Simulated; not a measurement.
**Molecular dynamics of Li$_{11}$Mn$_{4}$Co$_{4}$O$_{20}$**

input.yaml

```yaml
accuracy: low
crystal:
  lattice:
    - [-3.337329, 2.908792, 6.974791]
    - [2.69599, -2.204626, 6.974791]
    - [4.254018, 5.113418, 0.0]
  atoms:
    - { symbol: Li, position: [0.25681642, 0.41932531, 0.27811446] }
    - { symbol: Li, position: [0.47479072, 0.37216139, -0.00659776] }
    - { symbol: Li, position: [0.24055907, 0.84416246, 0.2391456] }
    - { symbol: Li, position: [0.28739825, 0.11469701, 0.16873004] }
    - { symbol: Li, position: [0.23944962, 0.21946249, 0.80826644] }
    - { symbol: Mn, position: [0.04807156, 0.64964014, 0.93253483], spin: 3.5 }
    - { symbol: Mn, position: [0.44081306, 0.84953441, 0.54828937], spin: 3.5 }
    - { symbol: Co, position: [0.86138079, 0.03608309, 0.18528875], spin: 1.8 }
    - { symbol: Co, position: [0.66319428, 0.46208615, 0.36970728], spin: 1.8 }
    - { symbol: O, position: [0.35207911, 0.10904861, 0.42761176] }
    - { symbol: O, position: [0.58854066, 0.13699285, 0.17045424] }
    - { symbol: O, position: [0.45834551, 0.41383454, 0.41608884] }
    - { symbol: O, position: [0.24283959, 0.77752274, 0.56535208] }
    - { symbol: O, position: [0.51687494, 0.75587888, 0.2461613] }
    - { symbol: O, position: [-0.0108166, 0.77998996, 0.2366756] }
    - { symbol: O, position: [0.2707262, 0.6712159, 0.93824019] }
    - { symbol: O, position: [0.1028001, 0.05122572, 0.08497399] }
    - { symbol: O, position: [0.86645479, 0.46950913, 0.3228727] }
    - { symbol: O, position: [0.17011293, 0.37771517, 0.04584391] }
    - { symbol: Li, position: [0.62750317, 0.98670536, 0.88750504] }
    - { symbol: Li, position: [0.98150106, 0.84599235, 0.51461575] }
    - { symbol: Li, position: [0.72242938, 0.33317602, 0.76623246] }
    - { symbol: Li, position: [0.51955054, 0.66776126, 0.96788275] }
    - { symbol: Li, position: [0.86401203, 0.52488003, 0.58629816] }
    - { symbol: Li, position: [0.76694638, 0.7435958, 0.25486371] }
    - { symbol: Mn, position: [0.56409963, 0.12467086, 0.43952119], spin: 3.5 }
    - { symbol: Mn, position: [0.94192106, 0.34446005, 0.04886047], spin: 3.5 }
    - { symbol: Co, position: [0.33256599, 0.52830981, 0.64837841], spin: 1.8 }
    - { symbol: Co, position: [0.1368828, 0.95983132, 0.83870135], spin: 1.8 }
    - { symbol: O, position: [0.81841168, 0.63733998, 0.94347967] }
    - { symbol: O, position: [0.08252295, 0.5943642, 0.67184422] }
    - { symbol: O, position: [0.90796032, 0.93625104, 0.91577948] }
    - { symbol: O, position: [0.69264429, 0.39872731, 0.07037437] }
    - { symbol: O, position: [1.00308844, 0.22738722, 0.79264321] }
    - { symbol: O, position: [0.47535301, 0.2762558, 0.73839916] }
    - { symbol: O, position: [0.79195218, 0.12566033, 0.4454374] }
    - { symbol: O, position: [0.61945437, 0.55520606, 0.61029169] }
    - { symbol: O, position: [0.4132266, 0.9172638, 0.80886676] }
    - { symbol: O, position: [0.6639275, 0.84994195, 0.53375573] }
magnetization:
  spin_polarized: true
basis:
  ecutwfc: 420.0
kpoints:
  mp_grid: { grid: [2, 2, 2] }
hamiltonian:
  xc: pbe
scf:
  occupations: { method: fermi_dirac, width: 0.05 }
  lower_state_search: "off"
md:
  timestep: 1
  n_steps: 20
  ensemble: nvt_langevin
  temperature: 1560.0
  initial_velocities: maxwell_boltzmann
  seed: 165075
  friction: 0.05
```

Launched with:

```bash
$ dft run input.yaml --threads 4 --pin off --max-ram 10240MiB --backend cpu --events-out ev --progress --plain --runs-dir out
```

It goes on from the last frame of an earlier run, with new velocities.

Output, in part (step lines):

```
md step     0: t =     0.00 fs  T =  1520.0 K  F+E_penalty+E_count = -49709.61065606 eV  E_kin = 7.662533 eV  (58 SCF iters)
md step     1: t =     1.00 fs  T =  1545.4 K  F+E_penalty+E_count = -49709.51852672 eV  E_kin = 7.790435 eV  (28 SCF iters)
md step     2: t =     2.00 fs  T =  1432.1 K  F+E_penalty+E_count = -49709.36444882 eV  E_kin = 7.219445 eV  (25 SCF iters)
md step     3: t =     3.00 fs  T =  1260.3 K  F+E_penalty+E_count = -49709.17535859 eV  E_kin = 6.353163 eV  (30 SCF iters)
md step     4: t =     4.00 fs  T =  1281.9 K  F+E_penalty+E_count = -49709.00722617 eV  E_kin = 6.462416 eV  (32 SCF iters)
md step     5: t =     5.00 fs  T =  1263.3 K  F+E_penalty+E_count = -49708.86673065 eV  E_kin = 6.368398 eV  (30 SCF iters)
md step     6: t =     6.00 fs  T =  1256.1 K  F+E_penalty+E_count = -49708.75732692 eV  E_kin = 6.332261 eV  (32 SCF iters)
md step     7: t =     7.00 fs  T =  1301.2 K  F+E_penalty+E_count = -49708.64129861 eV  E_kin = 6.559568 eV  (30 SCF iters)
md step     8: t =     8.00 fs  T =  1334.1 K  F+E_penalty+E_count = -49708.53250425 eV  E_kin = 6.725136 eV  (35 SCF iters)
md step     9: t =     9.00 fs  T =  1291.7 K  F+E_penalty+E_count = -49708.48666360 eV  E_kin = 6.511637 eV  (33 SCF iters)
md step    10: t =    10.00 fs  T =  1319.7 K  F+E_penalty+E_count = -49708.50848359 eV  E_kin = 6.652772 eV  (30 SCF iters)
md step    11: t =    11.00 fs  T =  1325.9 K  F+E_penalty+E_count = -49708.59747299 eV  E_kin = 6.684190 eV  (29 SCF iters)
md step    12: t =    12.00 fs  T =  1308.9 K  F+E_penalty+E_count = -49708.72710886 eV  E_kin = 6.598184 eV  (27 SCF iters)
md step    13: t =    13.00 fs  T =  1233.1 K  F+E_penalty+E_count = -49708.86683953 eV  E_kin = 6.216333 eV  (27 SCF iters)
md step    14: t =    14.00 fs  T =  1170.3 K  F+E_penalty+E_count = -49708.99170196 eV  E_kin = 5.899520 eV  (28 SCF iters)
md step    15: t =    15.00 fs  T =  1169.5 K  F+E_penalty+E_count = -49709.06874241 eV  E_kin = 5.895550 eV  (25 SCF iters)
md step    16: t =    16.00 fs  T =  1254.1 K  F+E_penalty+E_count = -49709.12526742 eV  E_kin = 6.322246 eV  (26 SCF iters)
md step    17: t =    17.00 fs  T =  1364.3 K  F+E_penalty+E_count = -49709.32480503 eV  E_kin = 6.877824 eV  (66 SCF iters)
md step    18: t =    18.00 fs  T =  1291.7 K  F+E_penalty+E_count = -49709.31416318 eV  E_kin = 6.511561 eV  (26 SCF iters)
md step    19: t =    19.00 fs  T =  1330.7 K  F+E_penalty+E_count = -49709.28364542 eV  E_kin = 6.708179 eV  (25 SCF iters)
md step    20: t =    20.00 fs  T =  1469.2 K  F+E_penalty+E_count = -49709.22178293 eV  E_kin = 7.406329 eV  (26 SCF iters)
```

The run went to its last step. The mean temperature of the second half is 17 % below the set value. A run of 0.02 ps of so small a system gives no equilibrium averages. No Hubbard correction was used and the magnetic state wasn't searched. Limits of this set-up: coarse k mesh, a small cell, in which the defect meets its images, a typed lattice constant that wasn't relaxed here, low accuracy level.

Mean squared displacements from the first frame to the last, about the centre of mass: Li 0.16 Å², Mn 0.01 Å², Co 0.01 Å², O 0.04 Å².

Last frame:

```xyz
39
Lattice="-3.3373 2.9088 6.9748 2.6960 -2.2046 6.9748 4.2540 5.1134 0.0000" Properties=species:S:1:pos:R:3
Li 1.735 1.301 4.485
Li -0.214 0.587 6.234
Li 2.407 0.114 7.644
Li -0.270 1.355 3.086
Li 3.363 4.234 3.212
Mn 5.551 3.485 4.859
Mn 3.085 2.292 8.998
Co -1.972 3.423 6.283
Co 0.576 2.912 7.884
O 1.061 2.887 3.279
O -1.048 2.331 5.000
O 1.339 2.747 6.078
O 3.590 1.695 7.265
O 1.473 1.165 8.759
O 3.138 -0.657 5.218
O 4.746 3.995 6.531
O 0.157 0.602 1.087
O -0.329 3.176 9.403
O 0.671 -0.089 3.920
Li 4.346 4.056 10.934
Li 0.937 3.764 13.041
Li 1.619 5.595 6.811
Li 4.184 5.163 8.645
Li 1.067 4.802 9.555
Li 0.405 1.924 10.538
Mn 0.259 3.695 4.865
Mn -1.931 2.139 8.980
Co 3.126 3.165 6.064
Co 5.595 2.637 7.702
O 2.821 5.819 10.157
O 4.043 2.342 4.664
O 3.344 5.211 12.983
O -1.192 1.647 7.487
O 0.628 6.321 8.616
O 2.231 4.706 5.417
O -0.317 4.514 6.413
O 2.056 3.978 8.344
O 4.728 3.152 9.320
O 2.345 2.587 10.591
```

Run time: 19 min on 4 threads of Intel(R) Xeon(R) Platinum 8488C (Sapphire Rapids), with other jobs on the host, peak memory 4 GiB.
